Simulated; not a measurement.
# The first electron to leave No⁷⁺

No⁷⁺ stands in [Rn] 5f(5/2: 6, 7/2: 3). From which sub-shell is an electron easiest to take? Each removal is a run of its own. The parent's configuration is the lowest that an earlier search found at this level.

Program: a radial shooting solver on a logarithmic mesh, Libxc functionals. Level of theory: Dirac Kohn-Sham, PBE, spin-unpolarised, spherical densities, finite nucleus. These are calculated values, not measurements, unless marked.

4 further runs of the same task are left out: 4 set aside as unsound or not needed.

### 1 Starting point

| Item | Value |
| --- | --- |
| element | nobelium (Z = 102) |
| charge | +7 |
| electrons | 95 |
| configuration | [Rn] 5f(5/2: 6, 7/2: 3) |
| nuclear rms radius | 5.8989 fm |

In the logs a row gives level, spin channel, occupation and eigenvalue; Etot, Ekin, Encl (electron-nucleus), Eh (Hartree) and Exc are energies, all in hartree; err is the last residual, it the number of iterations.

A shell typed twice in an input gives the lower j, then the higher j.

### 2 The parent, No⁷⁺

The parent was computed earlier with the same settings: E = -36747.487036 hartree. Its outer levels (eV):

```
level  occupation  energy (eV)
5p3/2           4      -389.64
5d3/2           4      -268.09
5d5/2           6      -251.36
6s1/2           2      -164.15
6p1/2           2      -136.49
6p3/2           4      -113.68
5f5/2           6      -113.65
5f7/2           3      -110.68
```

### 3 Remove 5f7/2: [Rn] 5f(5/2: 6, 7/2: 2)

The run's settings:

```text
Z 102
configuration [Rn] 5f6 5f2
relativity Dirac
functional pbe,pbe
spin unpolarised
j_filling energy
nucleus finite rms 5.8989 fm
c 137.035999084
```

Standard output:

```text
1s1/2   1   2.0000       -5497.86462672
2s1/2   1   2.0000       -1073.61046733
2p1/2   1   2.0000       -1041.03247924
2p3/2   1   4.0000        -802.69821209
3s1/2   1   2.0000        -283.32576321
3p1/2   1   2.0000        -267.97862569
3p3/2   1   4.0000        -211.60305127
3d3/2   1   4.0000        -187.48876821
3d5/2   1   6.0000        -176.83322808
4s1/2   1   2.0000         -79.95762995
4p1/2   1   2.0000         -72.73347298
4p3/2   1   4.0000         -57.28225421
4d3/2   1   4.0000         -45.90828057
4d5/2   1   6.0000         -43.19745637
4f5/2   1   6.0000         -28.22003410
4f7/2   1   8.0000         -27.45727255
5s1/2   1   2.0000         -22.33619717
5p1/2   1   2.0000         -19.29541569
5p3/2   1   4.0000         -15.17682177
5d3/2   1   4.0000         -10.69739708
5d5/2   1   6.0000         -10.07661016
5f5/2   1   6.0000          -4.96984746
5f7/2   1   2.0000          -4.85599540
6s1/2   1   2.0000          -6.75381117
6p1/2   1   2.0000          -5.71268571
6p3/2   1   4.0000          -4.82297483
Etot -36743.02798797946
Ekin 47999.219246682944
Encl -97193.05585192199
Eh 13028.389871778192
Exc -577.5812545186049
err 1.3832658966290848e-08
it 14
```

E − E(parent) = 121.34 eV.

### 4 Remove 5f5/2: [Rn] 5f(5/2: 5, 7/2: 3)

Settings, as their differences from step 3:

```diff
@@ -1,3 +1,3 @@
 Z 102
-configuration [Rn] 5f6 5f2
+configuration [Rn] 5f5 5f3
 relativity Dirac
```

Standard output:

```text
1s1/2   1   2.0000       -5497.87780439
2s1/2   1   2.0000       -1073.62422521
2p1/2   1   2.0000       -1041.04611351
2p3/2   1   4.0000        -802.71197629
3s1/2   1   2.0000        -283.33868404
3p1/2   1   2.0000        -267.99171707
3p3/2   1   4.0000        -211.61567902
3d3/2   1   4.0000        -187.50191636
3d5/2   1   6.0000        -176.84626823
4s1/2   1   2.0000         -79.96860685
4p1/2   1   2.0000         -72.74446900
4p3/2   1   4.0000         -57.29313243
4d3/2   1   4.0000         -45.91917323
4d5/2   1   6.0000         -43.20831195
4f5/2   1   6.0000         -28.23088586
4f7/2   1   8.0000         -27.46808553
5s1/2   1   2.0000         -22.34508715
5p1/2   1   2.0000         -19.30411142
5p3/2   1   4.0000         -15.18441247
5d3/2   1   4.0000         -10.70434554
5d5/2   1   6.0000         -10.08322987
5f5/2   1   5.0000          -4.97485086
5f7/2   1   3.0000          -4.86083858
6s1/2   1   2.0000          -6.75658654
6p1/2   1   2.0000          -5.71506470
6p3/2   1   4.0000          -4.82469025
Etot -36742.91405580122
Ekin 47998.91537242872
Encl -97191.74268020796
Eh 13027.4766789911
Exc -577.56342701308
err 1.3864115402985778e-08
it 14
```

E − E(parent) = 124.44 eV.

### 5 Remove 6p3/2: [Hg] 5f(5/2: 6, 7/2: 3) 6p(1/2: 2, 3/2: 3)

Settings, as their differences from step 4:

```diff
@@ -1,3 +1,3 @@
 Z 102
-configuration [Rn] 5f5 5f3
+configuration [Hg] 5f6 5f3 6p2 6p3
 relativity Dirac
```

Standard output:

```text
1s1/2   1   2.0000       -5497.68904132
2s1/2   1   2.0000       -1073.40620255
2p1/2   1   2.0000       -1040.83548094
2p3/2   1   4.0000        -802.49291113
3s1/2   1   2.0000        -283.09312418
3p1/2   1   2.0000        -267.74784842
3p3/2   1   4.0000        -211.37000663
3d3/2   1   4.0000        -187.25722315
3d5/2   1   6.0000        -176.60055783
4s1/2   1   2.0000         -79.73172743
4p1/2   1   2.0000         -72.50758647
4p3/2   1   4.0000         -57.05868235
4d3/2   1   4.0000         -45.68412310
4d5/2   1   6.0000         -42.97379154
4f5/2   1   6.0000         -27.99253718
4f7/2   1   8.0000         -27.23012884
5s1/2   1   2.0000         -22.12609061
5p1/2   1   2.0000         -19.08764832
5p3/2   1   4.0000         -14.98159136
5d3/2   1   4.0000         -10.51220871
5d5/2   1   6.0000          -9.89635491
5f5/2   1   6.0000          -4.82076635
5f7/2   1   3.0000          -4.71001195
6s1/2   1   2.0000          -6.65298907
6p1/2   1   2.0000          -5.62316070
6p3/2   1   3.0000          -4.75407203
Etot -36743.02218223561
Ekin 47998.01711626592
Encl -97210.28592136127
Eh 13047.204415211112
Exc -577.9577923513701
err 1.3352690243612712e-08
it 14
```

E − E(parent) = 121.49 eV.

### 6 Remove 6p1/2: [Hg] 5f(5/2: 6, 7/2: 3) 6p(1/2: 1, 3/2: 4)

Settings, as their differences from step 5:

```diff
@@ -1,3 +1,3 @@
 Z 102
-configuration [Hg] 5f6 5f3 6p2 6p3
+configuration [Hg] 5f6 5f3 6p1 6p4
 relativity Dirac
```

Standard output:

```text
1s1/2   1   2.0000       -5497.77366775
2s1/2   1   2.0000       -1073.47650532
2p1/2   1   2.0000       -1040.90726763
2p3/2   1   4.0000        -802.56223286
3s1/2   1   2.0000        -283.15874726
3p1/2   1   2.0000        -267.81377589
3p3/2   1   4.0000        -211.43523602
3d3/2   1   4.0000        -187.32250171
3d5/2   1   6.0000        -176.66566453
4s1/2   1   2.0000         -79.79610488
4p1/2   1   2.0000         -72.57196587
4p3/2   1   4.0000         -57.12269696
4d3/2   1   4.0000         -45.74803977
4d5/2   1   6.0000         -43.03759851
4f5/2   1   6.0000         -28.05620864
4f7/2   1   8.0000         -27.29376691
5s1/2   1   2.0000         -22.18839500
5p1/2   1   2.0000         -19.14979666
5p3/2   1   4.0000         -15.04286120
5d3/2   1   4.0000         -10.57187458
5d5/2   1   6.0000          -9.95531761
5f5/2   1   6.0000          -4.87297572
5f7/2   1   3.0000          -4.76155930
6s1/2   1   2.0000          -6.69414201
6p1/2   1   1.0000          -5.66097318
6p3/2   1   4.0000          -4.78525483
Etot -36742.149773223
Ekin 47994.340154959296
Encl -97200.06306591564
Eh 13041.409313627984
Exc -577.8361758946328
err 1.4503115181611285e-08
it 14
```

E − E(parent) = 145.23 eV.

### 7 What came out

```
        case                         final configuration  Δ-SCF (eV)  −ε of the level emptied (eV)
remove 5f7/2                     [Rn] 5f(5/2: 6, 7/2: 2)      121.34                        110.68
remove 6p3/2  [Hg] 5f(5/2: 6, 7/2: 3) 6p(1/2: 2, 3/2: 3)      121.49                        113.68
remove 5f5/2                     [Rn] 5f(5/2: 5, 7/2: 3)      124.44                        113.65
remove 6p1/2  [Hg] 5f(5/2: 6, 7/2: 3) 6p(1/2: 1, 3/2: 4)      145.23                        136.49
```

The 5f7/2 electron leaves first, at 121.34 eV; the next cheapest, 6p3/2, costs 121.49 eV. 5f7/2 is also the highest occupied level of the parent. NIST lists 119 eV (theoretical), between the same two configurations. Spin polarisation and multiplet splitting are left out, so open shells lie too high by an amount that depends on their filling.

Cost: 5 timed runs behind this needed 0.24 s of wall time each, on one thread (processor not recorded).
